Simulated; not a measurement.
# TaGa3: guest atoms put in, part 3 of 3

The task, for TaGa3: relax the crystal and test it as a host for H.

DFT PBE, scalar-relativistic, plane waves, PAW. The steps go on from the part before.

## 9. Relaxing cell and atoms

input.yaml reads:

```yaml
crystal:
  lattice:
    - [-2.1023973266, 2.1023973266, 4.2062148199]
    - [2.1023973266, -2.1023973266, 4.2062148199]
    - [2.1023973266, 2.1023973266, -4.2062148199]
  atoms:
    - { symbol: Ta, position: [1.0, 0.0, 0.0] }
    - { symbol: Ga, position: [0.5, 0.5, 0.0] }
    - { symbol: Ga, position: [0.75, 0.25, 0.5] }
    - { symbol: Ga, position: [0.25, 0.75, 0.5] }
    - { symbol: H, position: [0.2234544894, 0.2234544894, 0.0] }
    - { symbol: H, position: [0.7765455106, 0.7765455106, 0.0] }
basis:
  ecutwfc: 420
kpoints:
  mp_grid: { grid: [10, 10, 10] }
hamiltonian:
  xc: pbe
scf:
  occupations: { method: gaussian, width: 0.1 }
output:
  forces: true
  stress: true
  eigenvalues: true
relax:
  adjacent_minimum: "off"
  f_tol: 0.025
  max_steps: 70
  cell: { stress_tol: 0.12 }
```

Started as:

```sh
> dft run input.yaml --threads 2 --pin off --max-ram 5120MiB --backend cpu --events-out ev --progress --plain --runs-dir out
```

The program printed:

```text
Warning: RAYON_NUM_THREADS=2 ignored (pool sized by the plan → 2); use --threads N
Engine: dft, x86_64-unknown-linux-gnu
Pseudopotentials: kind: paw
Pseudopotential: Ta, paw, valence charge 13, recommended cutoff 420 eV (normal), Ta.paw
Pseudopotential: Ga, paw, valence charge 13, recommended cutoff 420 eV (normal), Ga.paw
Pseudopotential: H, paw, valence charge 1, recommended cutoff 420 eV (normal), H.paw
Functional definition: PBE
  parameter kappa = 0.804
  parameter beta = 0.06672455060314922
  exchange = pbe_x(kappa = kappa, mu = beta*pi^2/3)
  correlation = pbe_c(beta = beta)
Crystal: 6 atoms, lattice volume = 74.367 Å³
Basis set: ecut = 420 eV, 1459 PW (Γ), exchange–correlation on 72×72×72 points (8 copies of the dense FFT grid, shifted against one another)
Bands: 33, of which v1, the nominal top of the filled ones, is band 27 counted from 1 (26 counted from 0)
Symmetry: 16 space group operations
Space group: I4/mmm (ITA 139), of the structure as read, at distance tolerance 4.2e-5 Å
k-points: 102 of 1000
Non-local potential: Ta, projectors of the file, l = 0: 3, l = 1: 2, l = 2: 2, l = 3: 1
Non-local potential: Ga, projectors of the file, l = 0: 2, l = 1: 2, l = 2: 3, l = 3: 1
Non-local potential: H, projectors of the file, l = 0: 2, l = 1: 1
PAW form: soft (Blöchl's): semilocal exchange-correlation on the pseudo side does not see the compensation charge
PAW one-centre angular grid: Ta, 590 points (default); XC on 64 Gauss nodes
PAW one-centre angular grid: Ga, 590 points (default); XC on 64 Gauss nodes
PAW one-centre angular grid: H, 110 points (default); XC on 64 Gauss nodes
Initial density: superposition of atomic densities (neutral atoms: chi_scale 0, normalization atom), corrected by the library's trained network
Initial wavefunctions: pseudopotential atomic-orbital guess
Functional: x = pbe(κ = 0.804, μ = 0.2195149727645171), c = pbe(β = 0.06672455060314922)
SCF iter   1: F=—  HF=-21311.484747 eV  |F-HF|=—  |Δ(HF+E_count)|=         —  Δρ=7.00e-3  dr2=4.59e-2  ethr=1.77e-3  ⟨swp⟩=5.5  Hψ=14749  notcnv=0
preconditioner: auto → Kerker (q_TF=auto, 2.587 Å⁻¹)  [metal: Δε(μ)=0.018 eV  Ē_g=13.852 eV  σ=0.100 eV  W_gap=0.10  n_scr=14 (ndim 8)  ℏωp=29.2 eV  f_vac=0.000  D(μ)=3.20/eV (n_scr^D=30)]
SCF iter   2: F=—  HF=-21311.479198 eV  |F-HF|=—  |Δ(HF+E_count)|=   5.55e-3  Δρ=4.04e-3  dr2=1.47e-2  ethr=8.49e-5  ⟨swp⟩=1.0  Hψ=4183  notcnv=0
SCF iter   3: F=—  HF=-21311.476500 eV  |F-HF|=—  |Δ(HF+E_count)|=   2.70e-3  Δρ=1.16e-3  dr2=1.89e-3  ethr=2.73e-5  ⟨swp⟩=2.0  Hψ=3811  notcnv=0  defer=1
SCF iter   4: F=—  HF=-21311.476025 eV  |F-HF|=—  |Δ(HF+E_count)|=   4.75e-4  Δρ=5.20e-4  dr2=1.49e-4  ethr=3.50e-6  ⟨swp⟩=2.0  Hψ=5634  notcnv=0  defer=1
SCF iter   5: F=—  HF=-21311.475873 eV  |F-HF|=—  |Δ(HF+E_count)|=   1.52e-4  Δρ=2.28e-4  dr2=1.96e-5  ethr=2.75e-7  ⟨swp⟩=2.0  Hψ=5574  notcnv=0  defer=1
SCF iter   6: F=—  HF=-21311.475874 eV  |F-HF|=—  |Δ(HF+E_count)|=   9.39e-7  Δρ=3.36e-5  dr2=6.85e-7  ethr=3.63e-8  ⟨swp⟩=3.0  Hψ=5834  notcnv=0  defer=1
SCF iter   7: F=-21311.475874 eV  HF=-21311.475874 eV  |F-HF|=3.31e-8  |Δ(HF+E_count)|=   1.21e-8  Δρ=5.89e-6  dr2=3.32e-8  ethr=1.85e-10  ⟨swp⟩=8.0  Hψ=14953  notcnv=0
SCF 1 converged in 7 iterations: F = -21311.475874 eV  dr2 = 3.32e-8
relax step   1: F+E_penalty+E_count = -21311.47587378 eV  Δ(F+E_penalty+E_count) = +0.000e0 eV  max|allowed force component| = 4.243e-2 eV/Å  Δτ_max = 0.0000 Å  P = -0.062 GPa  Ω = 74.367 Å³  (7 SCF iters, dr2 threshold 1.00e-7 eV, accepted)
Crystal: 6 atoms, lattice volume = 74.418 Å³
Basis set: ecut = 420 eV, 1435 PW (Γ), exchange–correlation on 72×72×72 points (8 copies of the dense FFT grid, shifted against one another)
Initial density: handed on by an earlier stage of this run
Initial wavefunctions: those handed on with the density
iter 1 solved again at ethr=4.67e-6 eV; its pass at ethr=3.10e-3 eV (dr2=2.52e-3 eV) is discarded
SCF iter   1: F=—  HF=-21311.483563 eV  |F-HF|=—  |Δ(HF+E_count)|=         —  Δρ=2.15e-3  dr2=2.75e-3  ethr=4.67e-6  ⟨swp⟩=2.1  Hψ=17362  notcnv=0
preconditioner: auto → Kerker (q_TF=auto, 2.586 Å⁻¹)  [metal: Δε(μ)=0.040 eV  Ē_g=13.804 eV  σ=0.100 eV  W_gap=0.22  n_scr=14 (ndim 8)  ℏωp=29.2 eV  f_vac=0.000  D(μ)=2.59/eV (n_scr^D=14)]
SCF iter   2: F=—  HF=-21311.483253 eV  |F-HF|=—  |Δ(HF+E_count)|=   3.10e-4  Δρ=1.27e-3  dr2=9.36e-4  ethr=4.67e-6  ⟨swp⟩=1.0  Hψ=3375  notcnv=0
SCF iter   3: F=—  HF=-21311.483091 eV  |F-HF|=—  |Δ(HF+E_count)|=   1.62e-4  Δρ=1.96e-4  dr2=3.69e-5  ethr=1.73e-6  ⟨swp⟩=2.0  Hψ=3982  notcnv=0
SCF iter   4: F=—  HF=-21311.483085 eV  |F-HF|=—  |Δ(HF+E_count)|=   6.22e-6  Δρ=6.80e-5  dr2=2.27e-6  ethr=6.83e-8  ⟨swp⟩=3.0  Hψ=5821  notcnv=0
SCF iter   5: F=—  HF=-21311.483086 eV  |F-HF|=—  |Δ(HF+E_count)|=   5.73e-7  Δρ=3.01e-5  dr2=3.33e-7  ethr=1.11e-9  ⟨swp⟩=6.9  Hψ=16258  notcnv=0
SCF iter   6: F=-21311.483085 eV  HF=-21311.483085 eV  |F-HF|=8.04e-10  |Δ(HF+E_count)|=   4.93e-7  Δρ=7.64e-6  dr2=2.85e-8  ethr=6.16e-10  ⟨swp⟩=5.5  Hψ=13342  notcnv=0
SCF 2 converged in 6 iterations: F = -21311.483085 eV  dr2 = 2.85e-8
relax step   2: F+E_penalty+E_count = -21311.48308531 eV  Δ(F+E_penalty+E_count) = -7.212e-3 eV  max|allowed force component| = 1.509e-2 eV/Å  Δτ_max = 0.0307 Å  P = -0.152 GPa  Ω = 74.418 Å³  energy of the carried Pulay correction = -3.575e-5 eV  (6 SCF iters, dr2 threshold 6.00e-7 eV, accepted)
Crystal: 6 atoms, lattice volume = 74.150 Å³
Basis set: ecut = 420 eV, 1419 PW (Γ), exchange–correlation on 72×72×72 points (8 copies of the dense FFT grid, shifted against one another)
iter 1 solved again at ethr=1.17e-7 eV; its pass at ethr=3.10e-3 eV (dr2=6.32e-5 eV) is discarded
SCF iter   1: F=—  HF=-21311.483356 eV  |F-HF|=—  |Δ(HF+E_count)|=         —  Δρ=3.13e-4  dr2=7.78e-5  ethr=1.17e-7  ⟨swp⟩=2.0  Hψ=15361  notcnv=0
preconditioner: auto → Kerker (q_TF=auto, 2.588 Å⁻¹)  [metal: Δε(μ)=0.046 eV  Ē_g=13.812 eV  σ=0.100 eV  W_gap=0.25  n_scr=14 (ndim 8)  ℏωp=29.2 eV  f_vac=0.000  D(μ)=2.52/eV (n_scr^D=14)]
SCF iter   2: F=—  HF=-21311.483339 eV  |F-HF|=—  |Δ(HF+E_count)|=   1.71e-5  Δρ=1.69e-4  dr2=1.83e-5  ethr=1.17e-7  ⟨swp⟩=2.8  Hψ=5711  notcnv=0
SCF iter   3: F=—  HF=-21311.483334 eV  |F-HF|=—  |Δ(HF+E_count)|=   4.83e-6  Δρ=6.07e-5  dr2=3.17e-6  ethr=3.39e-8  ⟨swp⟩=2.4  Hψ=6156  notcnv=0
SCF iter   4: F=—  HF=-21311.483333 eV  |F-HF|=—  |Δ(HF+E_count)|=   1.36e-6  Δρ=1.94e-5  dr2=1.96e-7  ethr=5.86e-9  ⟨swp⟩=2.0  Hψ=5709  notcnv=0
SCF iter   5: F=-21311.483333 eV  HF=-21311.483333 eV  |F-HF|=8.43e-9  |Δ(HF+E_count)|=   5.75e-9  Δρ=6.73e-6  dr2=2.58e-8  ethr=2.12e-10  ⟨swp⟩=4.0  Hψ=12074  notcnv=0
SCF 3 converged in 5 iterations: F = -21311.483333 eV  dr2 = 2.58e-8
relax step   3: F+E_penalty+E_count = -21311.48333266 eV  Δ(F+E_penalty+E_count) = -2.474e-4 eV  max|allowed force component| = 6.048e-3 eV/Å  Δτ_max = 0.0025 Å  P = +0.141 GPa  Ω = 74.150 Å³  energy of the carried Pulay correction = +1.527e-4 eV  (5 SCF iters, dr2 threshold 1.14e-7 eV, accepted)
Crystal: 6 atoms, lattice volume = 74.273 Å³
iter 1 solved again at ethr=2.85e-8 eV; its pass at ethr=3.10e-3 eV (dr2=1.54e-5 eV) is discarded
SCF iter   1: F=—  HF=-21311.483318 eV  |F-HF|=—  |Δ(HF+E_count)|=         —  Δρ=1.24e-4  dr2=1.69e-5  ethr=2.85e-8  ⟨swp⟩=2.0  Hψ=15355  notcnv=0
preconditioner: auto → Kerker (q_TF=auto, 2.587 Å⁻¹)  [metal: Δε(μ)=0.046 eV  Ē_g=13.813 eV  σ=0.100 eV  W_gap=0.26  n_scr=14 (ndim 8)  ℏωp=29.2 eV  f_vac=0.000  D(μ)=2.52/eV (n_scr^D=14)]
SCF iter   2: F=—  HF=-21311.483313 eV  |F-HF|=—  |Δ(HF+E_count)|=   5.01e-6  Δρ=6.12e-5  dr2=2.66e-6  ethr=2.85e-8  ⟨swp⟩=2.6  Hψ=5030  notcnv=0
SCF iter   3: F=—  HF=-21311.483313 eV  |F-HF|=—  |Δ(HF+E_count)|=   8.33e-7  Δρ=2.61e-5  dr2=5.62e-7  ethr=4.92e-9  ⟨swp⟩=2.5  Hψ=5677  notcnv=0
SCF iter   4: F=-21311.483312 eV  HF=-21311.483312 eV  |F-HF|=1.59e-8  |Δ(HF+E_count)|=   1.95e-7  Δρ=8.61e-6  dr2=3.73e-8  ethr=1.32e-10  ⟨swp⟩=3.2  Hψ=15027  notcnv=0
SCF 4 converged in 4 iterations: F = -21311.483312 eV  dr2 = 3.73e-8
relax step   4: F+E_penalty+E_count = -21311.48331238 eV  Δ(F+E_penalty+E_count) = +2.028e-5 eV  max|allowed force component| = 1.071e-3 eV/Å  Δτ_max = 0.0008 Å  P = -0.003 GPa  Ω = 74.273 Å³  energy of the carried Pulay correction = +6.648e-5 eV  (4 SCF iters, dr2 threshold 7.13e-8 eV, accepted)
Initial wavefunctions: pseudopotential atomic-orbital guess (no wavefunctions were taken with the density)
iter 1 solved again at ethr=1.06e-8 eV; its pass at ethr=3.10e-3 eV (dr2=5.72e-6 eV) is discarded
SCF iter   1: F=—  HF=-21311.483106 eV  |F-HF|=—  |Δ(HF+E_count)|=         —  Δρ=2.68e-4  dr2=1.22e-6  ethr=1.06e-8  ⟨swp⟩=3.1  Hψ=24403  notcnv=0
preconditioner: auto → Kerker (q_TF=auto, 2.587 Å⁻¹)  [metal: Δε(μ)=0.046 eV  Ē_g=13.810 eV  σ=0.100 eV  W_gap=0.25  n_scr=14 (ndim 8)  ℏωp=29.2 eV  f_vac=0.000  D(μ)=2.53/eV (n_scr^D=14)]
SCF iter   2: F=—  HF=-21311.483233 eV  |F-HF|=—  |Δ(HF+E_count)|=   1.28e-4  Δρ=1.36e-4  dr2=3.23e-7  ethr=2.26e-9  ⟨swp⟩=1.0  Hψ=3366  notcnv=0
SCF iter   3: F=—  HF=-21311.483278 eV  |F-HF|=—  |Δ(HF+E_count)|=   4.43e-5  Δρ=2.47e-6  dr2=3.04e-9  ethr=5.97e-10  ⟨swp⟩=1.1  Hψ=3378  notcnv=0
SCF iter   4: F=—  HF=-21311.483278 eV  |F-HF|=—  |Δ(HF+E_count)|=   1.97e-9  Δρ=1.21e-6  dr2=4.91e-10  ethr=1.00e-12  ⟨swp⟩=5.4  Hψ=14149  notcnv=0
SCF iter   5: F=-21311.483278 eV  HF=-21311.483278 eV  |F-HF|=1.09e-11  |Δ(HF+E_count)|=   1.17e-9  Δρ=4.46e-7  dr2=1.23e-10  ethr=1.00e-12  ⟨swp⟩=4.1  Hψ=11653  notcnv=0
SCF 5 converged in 5 iterations: F = -21311.483278 eV  dr2 = 1.23e-10
relax step   5: F+E_penalty+E_count = -21311.48327757 eV  Δ(F+E_penalty+E_count) = +3.481e-5 eV  max|allowed force component| = 1.003e-3 eV/Å  Δτ_max = 0.0000 Å  P = -0.000 GPa  Ω = 74.273 Å³  stress off target by 3.65e-4 GPa  SCF on the basis re-selected at this cell (its energy is not comparable with the rows above)  (5 SCF iters)
basis re-selected at this cell: Δ(F+E_penalty+E_count) = +3.481e-5 eV, ΔP = +0.003 GPa vs the last step (what re-selecting the basis moved, of the pressure what is left beyond the Pulay correction that the steps carried, after the strain that the cell walked since its last selection, with what the two solves' SCF thresholds leave and, on support functions, any second-order correction that the steps lacked; it is no measure of the basis error at this ecutwfc). This SCF's stress stands 3.65e-4 GPa from its target on what of the cell is left free (relax.cell.stress_tol is 1.20e-1 GPa) and its largest allowed force component is 1.00e-3 eV/Å (relax.f_tol is 2.50e-2 eV/Å): within both
SCF converged after 5 iterations
Free energy (F): -21311.483278 eV
Harris-Foulkes:  -21311.483278 eV  (|F-HF|=1.09e-11)
Internal energy: -21311.470652 eV  (E = F + TS)
E sigma→0 (E₀):  -21311.476965 eV
Entropy (-TS):   -0.012625 eV (-2.104 meV/atom)
Fermi energy:    13.120031 eV
--- Per-component energies (eV) ---
  E_band       = -174.811815
  E_kinetic    = 740.352713
  E_local      = -5780.693690  (includes V_loc(G=0)·N_el)
  E_nonlocal   = 1287.681001
  E_hartree    = 2660.337766
  E_xc         = -445.164135
  E_vxc        = -403.063699  (∫ρ·V_xc dr)
  E_paw        = -14359.194749  (= ΣΔE_a)
  E_vpaw       = -1339.761288  (= ΣTr[D̂ρ^β])
  E_aug_tail   = -0.002477  (compensation charges beyond the density's cutoff)
  E_ewald      = -5414.787080
  E_smearing   = -0.012625  (= −TS)
  E_closure    = -0.000000  (closes the sum)
  Σ components = -21311.483278   (vs F -21311.483278, Δ=0.00e0)
--- Forces (eV/Å), atoms counted from 1 ---
  atom   1  Ta    -0.00000000    -0.00000000     0.00000000
  atom   2  Ga    -0.00000000     0.00000000     0.00000000
  atom   3  Ga     0.00000000     0.00000000    -0.00000000
  atom   4  Ga    -0.00000000     0.00000000     0.00000000
  atom   5  H      0.00000000     0.00000000    -0.00100265
  atom   6  H     -0.00000000     0.00000000     0.00100265
  max |Σ_I F_I| component: 3.63e-18 eV/Å
--- Stress (GPa, compression-positive) ---
       -0.000365      -0.000000       0.000000
       -0.000000      -0.000365       0.000000
        0.000000      -0.000000      -0.000298
  P = ⅓ Tr σ = -0.0003 GPa (-0.003 kbar)
--- Band table (eV; the first three rows and the last of 102) ---
  k-point 0: bands = ["-55.5764", "-22.1181", "-22.1181", "-22.0208", "-2.4022", "-2.3572", "-2.3047", "-2.1570", "-2.1570", "-2.1321", "-2.1321", "-2.0753", "-2.0220", "-2.0055", "-1.9765", "-1.9643", "-1.9617", "-1.9577", "-1.9577", "0.5825", "7.4017", "8.8718", "9.9776", "9.9776", "10.2386", "10.5524", "10.9608", "13.2121", "13.8292", "13.8292", "14.5542", "15.8886", "16.7600"]
  k-point 1: bands = ["-55.5764", "-22.1196", "-22.1193", "-22.0207", "-2.3822", "-2.3424", "-2.2840", "-2.1648", "-2.1496", "-2.1337", "-2.1298", "-2.0824", "-2.0204", "-2.0153", "-1.9918", "-1.9735", "-1.9662", "-1.9592", "-1.9478", "0.7549", "7.5036", "8.0295", "8.9225", "10.0389", "10.3851", "11.3036", "11.8006", "12.2841", "13.8831", "14.0788", "14.4848", "16.8175", "16.8541"]
  k-point 2: bands = ["-55.5763", "-22.1236", "-22.1226", "-22.0205", "-2.3298", "-2.3137", "-2.2226", "-2.1838", "-2.1393", "-2.1314", "-2.1260", "-2.1018", "-2.0701", "-2.0194", "-2.0188", "-1.9860", "-1.9688", "-1.9438", "-1.9422", "1.2689", "6.9834", "7.7225", "7.8131", "10.0546", "10.0644", "10.2199", "12.9846", "13.2850", "14.0341", "14.1394", "14.4355", "16.6920", "16.8736"]
  k-point 101: bands = ["-55.5764", "-22.1183", "-22.1183", "-22.0247", "-2.4765", "-2.3437", "-2.2643", "-2.2643", "-2.2260", "-2.1171", "-2.0662", "-2.0544", "-2.0544", "-2.0336", "-1.9882", "-1.9617", "-1.9231", "-1.9231", "-1.8827", "2.0529", "4.2657", "6.9237", "8.9232", "10.3721", "10.3721", "12.7370", "12.7370", "13.3082", "15.1347", "15.2385", "15.2561", "17.0852", "17.3932"]
--- Relaxed structure (4 steps of the walk, 4 accepted, 1 SCFs on fresh bases) ---
  F+E_penalty+E_count = -21311.48327757 eV   max|allowed force component| = 1.003e-3 eV/Å   (the final SCF, on the basis selected at the relaxed cell)
  cell:  # Å, volume = 74.2725 Å³
    - [-2.0854584005939776, 2.0854584005939776, 4.2693845759823645]
    - [2.0854584005939776, -2.0854584005939776, 4.2693845759823645]
    - [2.0854584005939776, 2.0854584005939776, -4.2693845759823645]
  atoms:
    - { symbol: Ta, position: [1.0, 1.1102230246251565e-16, 0.0] }
    - { symbol: Ga, position: [0.5000000000000001, 0.5000000000000001, -2.2933658521486853e-33] }
    - { symbol: Ga, position: [0.75, 0.2500000000000001, 0.5] }
    - { symbol: Ga, position: [0.2500000000000001, 0.75, 0.5] }
    - { symbol: H, position: [0.2200139417245554, 0.2200139417245554, 1.2250589984191604e-33] }
    - { symbol: H, position: [0.7799860582754446, 0.7799860582754446, 8.010443737668479e-34] }
```

It took 36 s on 2 threads of Intel Xeon Platinum 8259CL at 2.50GHz (Skylake/Cascade Lake), shared host; peak memory 0.59 GiB.

Step by step:

| step | energy from step 1 (eV/cell) | largest force component (eV/Å) | pressure (GPa) | volume (Å³) |
| --- | --- | --- | --- | --- |
| 1 | 0.0000 | 0.0424 | -0.06 | 74.37 |
| 2 | -0.0072 | 0.0151 | -0.15 | 74.42 |
| 3 | -0.0075 | 0.0060 | 0.14 | 74.15 |
| 4 | -0.0074 | 0.0011 | 0.00 | 74.27 |
| 5 | -0.0074 | 0.0010 | 0.00 | 74.27 |

Step 1 is the start. Step 5 repeats the geometry before on a plane-wave basis chosen anew for that cell, so the energy can jump there without any move; the table keeps such jumps.

| input's cell | before | after | change |
| --- | --- | --- | --- |
| a (Å) | 5.151 | 5.189 | +0.7 % |
| b (Å) | 5.151 | 5.189 | +0.7 % |
| c (Å) | 5.151 | 5.189 | +0.7 % |
| α (°) | 131.82 | 132.61 | +0.78° |
| β (°) | 131.82 | 132.61 | +0.78° |
| γ (°) | 70.51 | 69.27 | -1.24° |
| volume (Å³/atom) | 12.39 | 12.38 | -0.1 % |

The largest move, 0.03 Å, apart from the change of the cell, is shared by several atoms, H5 among them.

## 10. The cases side by side

Reference energies from separate runs at this level: half an H2 molecule -15.872 eV an atom. All energies are at zero smearing, without zero-point or thermal terms.

| case | formula | energy (eV/cell) | energy per guest taken up (eV) | ΔV (%) | Δ of the computed cell's vectors (%) | space group | gap (eV) |
| --- | --- | --- | --- | --- | --- | --- | --- |
| 2 H put on empty site 1 in one host cell | TaGa3H2 | -21311.4770 | 1.12 | +15.7 | +0.8 +0.8 +0.8 | I4/mmm | 0 |

Surroundings of the first guest after relaxing: case 1, 5 host atoms (GaTa) from 1.88 Å.

## 11. Outcome

The summary covers parts 1 to 3.

| quantity | value |
| --- | --- |
| relaxed cell (conventional) | a = 3.829 Å, b = 3.829 Å, c = 8.754 Å, α = 90.00°, β = 90.00°, γ = 90.00° |
| space group (0.01 Å) | I4/mmm (No. 139) |
| volume | 16.05 Å³/atom |
| formation energy (elements from runs with the same settings, not shown) | -0.16 eV/atom |
| 2 H put on empty site 1 in one host cell | 1.12 eV, volume +15.7 %, gap 0 eV |
| step 4, run with basis.precision f64, eigensolver.kind davidson (against step 3) | 0.0 meV/atom |

In words: Relaxation left the volume within 0.5 % of the start. Uptake of H from half an H2 molecule is unfavourable in every case, by 1.12 eV at least, with the volume changing by +15.7 %. Zero-point motion, left out here, shifts hydrogen's energies by up to about a tenth of an eV and can change the order of sites. The runs treat Ta without spin-orbit coupling.
